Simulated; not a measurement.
**CH₅AlClNOSi: trial inputs and their diagnosis**

3 inputs were typed for CH₅AlClNOSi. Each is run as it stands; the log then has to tell whether the result can be used.

Program: an electronic-structure code, Gaussian basis. Level of theory: the settings change from run to run. These are calculated values, not measurements.

## Step 1: The molecule

The geometry comes from an earlier relaxation with PBE0-D4 in a triple-zeta def2 set; it is a stationary point, not always the lowest conformer.

SMILES `[SiH3][NH][Al]1[O][CH]1Cl`, 11 atoms, charge 0, spin multiplicity 1.

Atoms are counted from 1 here; the program's logs count them from 0.

Bond lengths: Si1–N2 1.737 Å, Si1–H7 1.485 Å, Si1–H8 1.487 Å, Si1–H9 1.486 Å, N2–Al3 1.758 Å, N2–H10 1.011 Å, Al3–O4 1.712 Å, Al3–C5 1.877 Å, O4–C5 1.446 Å, C5–Cl6 1.787 Å, C5–H11 1.087 Å. Angles: N2–Si1–H7 106.0°, N2–Si1–H8 111.4°, N2–Si1–H9 111.6°, H7–Si1–H8 109.8°, H7–Si1–H9 109.8°, H8–Si1–H9 108.1°, Si1–N2–Al3 126.9°, Si1–N2–H10 115.6°, Al3–N2–H10 117.6°, N2–Al3–O4 141.2°, N2–Al3–C5 171.3°, O4–Al3–C5 47.2°, Al3–O4–C5 72.4°, Al3–C5–O4 60.4°, Al3–C5–Cl6 121.4°, Al3–C5–H11 130.7°, O4–C5–Cl6 113.2°, O4–C5–H11 112.9° and more.

## Step 2: Attempt 1

Contents of in.yaml:

```yaml
crystal:
  periodic: [false, false, false]
  atoms:
    - {symbol: Si, position_ang: [1.148253, -1.936156, -0.177298]}
    - {symbol: N, position_ang: [1.326860, 0.010619, 0.161810]}
    - {symbol: Al, position_ang: [-0.065360, 0.896806, 0.247679]}
    - {symbol: O, position_ang: [-1.761068, 0.735064, -0.327034]}
    - {symbol: C, position_ang: [-1.445922, 2.146938, -0.086383]}
    - {symbol: Cl, position_ang: [-2.146688, 2.454854, 1.560681]}
    - {symbol: H, position_ang: [-0.160826, -2.115515, -0.351466]}
    - {symbol: H, position_ang: [1.873465, -2.035997, -1.197433]}
    - {symbol: H, position_ang: [1.620387, -2.632197, 0.913774]}
    - {symbol: H, position_ang: [1.988721, 0.177822, 0.344572]}
    - {symbol: H, position_ang: [-1.824412, 2.840450, -0.754838]}
basis:
  gaussian: {orbitals: def2-TZVPD, fitting: {mean_field: cc-pVTZ-jkfit}}
total_charge: 3
magnetization: {spin_polarized: true, initial_magnetization: 1}
hamiltonian: {xc: {name: revPBE}, dispersion: d3bj}
accuracy: high
scf: {lower_state_search: off}
output: {forces: true}
```

Started as:

```console
> dft run in.yaml --threads 4 --pin off --events-out ev --progress --plain --max-ram 10444MiB
```

Standard output, shortened:

```text
Functional definition: revPBE
  name "revPBE"
  cite "Zhang & Yang, Phys. Rev. Lett. 80, 890 (1998) doi:10.1103/PhysRevLett.80.890"
  cite "Perdew, Burke & Ernzerhof, Phys. Rev. Lett. 77, 3865 (1996) doi:10.1103/PhysRevLett.77.3865"
[...]
750 factors; integrals over basis functions are off by at most 7.0e-1 eV
[...]
mean field -31600.94652884 eV, -1161.3133650441 hartree, gradient 2.3e-8 eV, S^2 1.144219; 0 other end points of the search recorded, 0 dependent functions left out
[...]
reference -31600.94653808 eV, -1161.3133653837 hartree; 34, 33 occupied and 257, 258 virtual orbitals, 750 factors
Total energy: -31601.58053501 eV, -1161.3366643409 hartree
Atom 0 at     1.148253    -1.936156    -0.177298 Å, force    -1.856927     2.935055     3.546791 eV/Å
Atom 1 at     1.326860     0.010619     0.161810 Å, force   -35.017552   -13.520972   -10.195855 eV/Å
Atom 2 at    -0.065360     0.896806     0.247679 Å, force    -1.247661    -0.445384     0.514950 eV/Å
Atom 3 at    -1.761068     0.735064    -0.327034 Å, force     2.463398     3.102904    -0.175928 eV/Å
Atom 4 at    -1.445922     2.146938    -0.086383 Å, force    -6.659608    -2.910836     2.973813 eV/Å
Atom 5 at    -2.146688     2.454854     1.560681 Å, force     1.274059     0.705448    -0.888886 eV/Å
Atom 6 at    -0.160826    -2.115515    -0.351466 Å, force    -4.004042    -0.213893    -0.482937 eV/Å
Atom 7 at     1.873465    -2.035997    -1.197433 Å, force     4.712385    -0.483540    -6.089133 eV/Å
Atom 8 at     1.620387    -2.632197     0.913774 Å, force     1.510660    -1.386501     2.881578 eV/Å
Atom 9 at     1.988721     0.177822     0.344572 Å, force    38.805316     9.787649    10.303012 eV/Å
Atom 10 at    -1.824412     2.840450    -0.754838 Å, force     0.019973     2.430071    -2.387404 eV/Å
Dipole moment:     0.805574    -0.145975    -0.040986 e Å
Checks for a lower state left out: stability, starts, cluster_reference, orbital_swaps, neighbouring_geometries, increment
```

It took 6.5 s on 4 threads of Intel Xeon 6975P-C, shared host.

Diagnosis: It ended without an error, which proves nothing about the input. The charge is far from anything that the molecule holds. The typed spin has to follow the charge. Its coordinates are also moved off the relaxed structure (shortest distance 0.71 Å, against 1.01 Å), and have to be restored too. It asks for charge +3; the species has 0. Its energy belongs to another ion. To mend it, type the charge that the molecule really has.

## Step 3: Attempt 2

Contents of in.yaml:

```yaml
crystal:
  periodic: [false, false, false]
  atoms:
    - {symbol: Si, position_ang: [1.406810, -2.486804, -0.269535]}
    - {symbol: N, position_ang: [1.448602, -0.345887, 0.093436]}
    - {symbol: Al, position_ang: [-0.255607, 1.038594, 0.013083]}
    - {symbol: O, position_ang: [-2.355946, 1.075684, -0.396242]}
    - {symbol: C, position_ang: [-1.866099, 2.743171, 0.101858]}
    - {symbol: Cl, position_ang: [-2.775438, 3.383787, 2.038255]}
    - {symbol: H, position_ang: [-0.353210, -2.901738, -0.686644]}
    - {symbol: H, position_ang: [2.517726, -2.957959, -1.682781]}
    - {symbol: H, position_ang: [1.941926, -3.444202, 1.230225]}
    - {symbol: H, position_ang: [2.578371, 0.134271, 0.395790]}
    - {symbol: H, position_ang: [-2.205383, 3.689961, -0.811573]}
basis:
  gaussian: {orbitals: cc-pVTZ}
magnetization: {spin_polarized: true, initial_magnetization: 4}
hamiltonian: {xc: {name: PBE-QIDH}}
output: {forces: true}
```

Launched as before.

Standard output, shortened:

```text
Functional definition: PBE-QIDH
  name "PBE-QIDH"
  cite "Brémond, Sancho-García, Pérez-Jiménez & Adamo, J. Chem. Phys. 141, 031101 (2014) doi:10.1063/1.4890314"
  cite "Perdew, Burke & Ernzerhof, Phys. Rev. Lett. 77, 3865 (1996) doi:10.1103/PhysRevLett.77.3865"
[...]
1541 factors; integrals over basis functions are off by at most 1.0e-3 eV
[...]
mean field -31607.48653658 eV, -1161.5537058954 hartree, gradient 7.3e-6 eV, S^2 6.084887; 14 other end points of the search recorded, 0 dependent functions left out
18 core orbitals not correlated: weight in the atoms' cores, before any rotation towards them, 1.000 or more for the frozen orbitals, at most 0.000 for the correlated occupied ones
reference -31607.48655530 eV, -1161.5537065835 hartree; 19, 15 occupied and 225, 229 virtual orbitals, 1541 factors
second order -29.81984155 eV of doubles, -0.00000000 eV of singles
[...]
Atom 1 at     1.448602    -0.345887     0.093436 Å, force     3.766371    -1.004241     0.529029 eV/Å
Atom 2 at    -0.255607     1.038594     0.013083 Å, force    -2.232378     0.502934    -0.081897 eV/Å
Atom 3 at    -2.355946     1.075684    -0.396242 Å, force     3.689360     5.146795     1.827864 eV/Å
Atom 4 at    -1.866099     2.743171     0.101858 Å, force    -3.579270    -1.657244    -2.246668 eV/Å
Atom 5 at    -2.775438     3.383787     2.038255 Å, force     1.164019    -0.741415    -2.410951 eV/Å
Atom 6 at    -0.353210    -2.901738    -0.686644 Å, force     3.281197     0.920846     0.786796 eV/Å
Atom 7 at     2.517726    -2.957959    -1.682781 Å, force    -2.007879     1.061704     2.567842 eV/Å
Atom 8 at     1.941926    -3.444202     1.230225 Å, force    -0.970776     1.949978    -2.670442 eV/Å
Atom 9 at     2.578371     0.134271     0.395790 Å, force    -4.226595    -2.056927    -1.240761 eV/Å
Atom 10 at    -2.205383     3.689961    -0.811573 Å, force     1.213459    -3.296815     3.082077 eV/Å
Dipole moment:     1.669124    -1.178066    -0.580774 e Å
```

It took 61 s on 4 threads of Intel Xeon 6975P-C, shared host; peak memory 1.4 GiB.

What is wrong: The run converged, but a converged run isn't a right one. The spin is set far too high for this molecule. Its coordinates are also moved off the relaxed structure (shortest distance 1.26 Å, against 1.01 Å), and have to be restored too. It asks for 4 unpaired electrons; the ground state has 0. Its energy belongs to an excited spin state, not the ground state. Cure: set initial_magnetization back to that of the ground state.

## Step 4: Attempt 3

Contents of in.yaml:

```yaml
crystal:
  periodic: [true, true, true]
  atoms:
    - {symbol: Si, position_ang: [1.125448, -1.989443, -0.215628]}
    - {symbol: N, position_ang: [1.158881, -0.276710, 0.074748]}
    - {symbol: Al, position_ang: [-0.204486, 0.830875, 0.010466]}
    - {symbol: O, position_ang: [-1.884757, 0.860548, -0.316993]}
    - {symbol: C, position_ang: [-1.492879, 2.194537, 0.081487]}
    - {symbol: Cl, position_ang: [-2.220351, 2.707029, 1.630604]}
    - {symbol: H, position_ang: [-0.282568, -2.321390, -0.549315]}
    - {symbol: H, position_ang: [2.014181, -2.366367, -1.346225]}
    - {symbol: H, position_ang: [1.553541, -2.755361, 0.984180]}
    - {symbol: H, position_ang: [2.062696, 0.107417, 0.316632]}
    - {symbol: H, position_ang: [-1.764307, 2.951969, -0.649258]}
basis:
  gaussian: {orbitals: STO-3G}
hamiltonian: {xc: {name: wB97}}
output: {forces: true}
```

The command is unchanged.

Standard output:

```text
Error: YAML parse error: error: line 2 column 3: crystal: missing field `lattice` (a structure is typed as `lattice` and `atoms`, a molecule's as `atoms` in Å alone, or read from a run's directory, `checkpoint`)
 --> <input>:2:3
  |
1 | crystal:
2 |   periodic: [true, true, true]
  |   ^ crystal: missing field `lattice` (a structure is typed as `lattice` and `atoms`, a molecule's as `atoms` in Å alone, or read from a run's directory, `checkpoint`)
3 |   atoms:
4 |     - {symbol: Si, position_ang: [1.125448, -1.989443, -0.215628]}
  |
```

Run time: 0.05 s. Hardware: 4 threads of Intel Xeon 6975P-C, shared host.

Diagnosis: The program refused the input. The molecule is marked periodic without a cell. Cure: set periodic to false, or give a lattice.

## Step 5: Summary

| attempt | level | ended | cause | time |
| --- | --- | --- | --- | --- |
| 1 | revPBE/def2-TZVPD | converged | the charge is far from anything that the molecule holds | 6.5 s |
| 2 | PBE-QIDH/cc-pVTZ | converged | the spin is set far too high for this molecule | 61 s |
| 3 | wB97/STO-3G | refused | the molecule is marked periodic without a cell | 0.05 s |

**Reading.** 2 converged, 1 refused. A refusal costs next to no computing time. The dangerous case is the input that converges on a wrong geometry, charge, spin, basis or grid: often only a look at the input shows it.
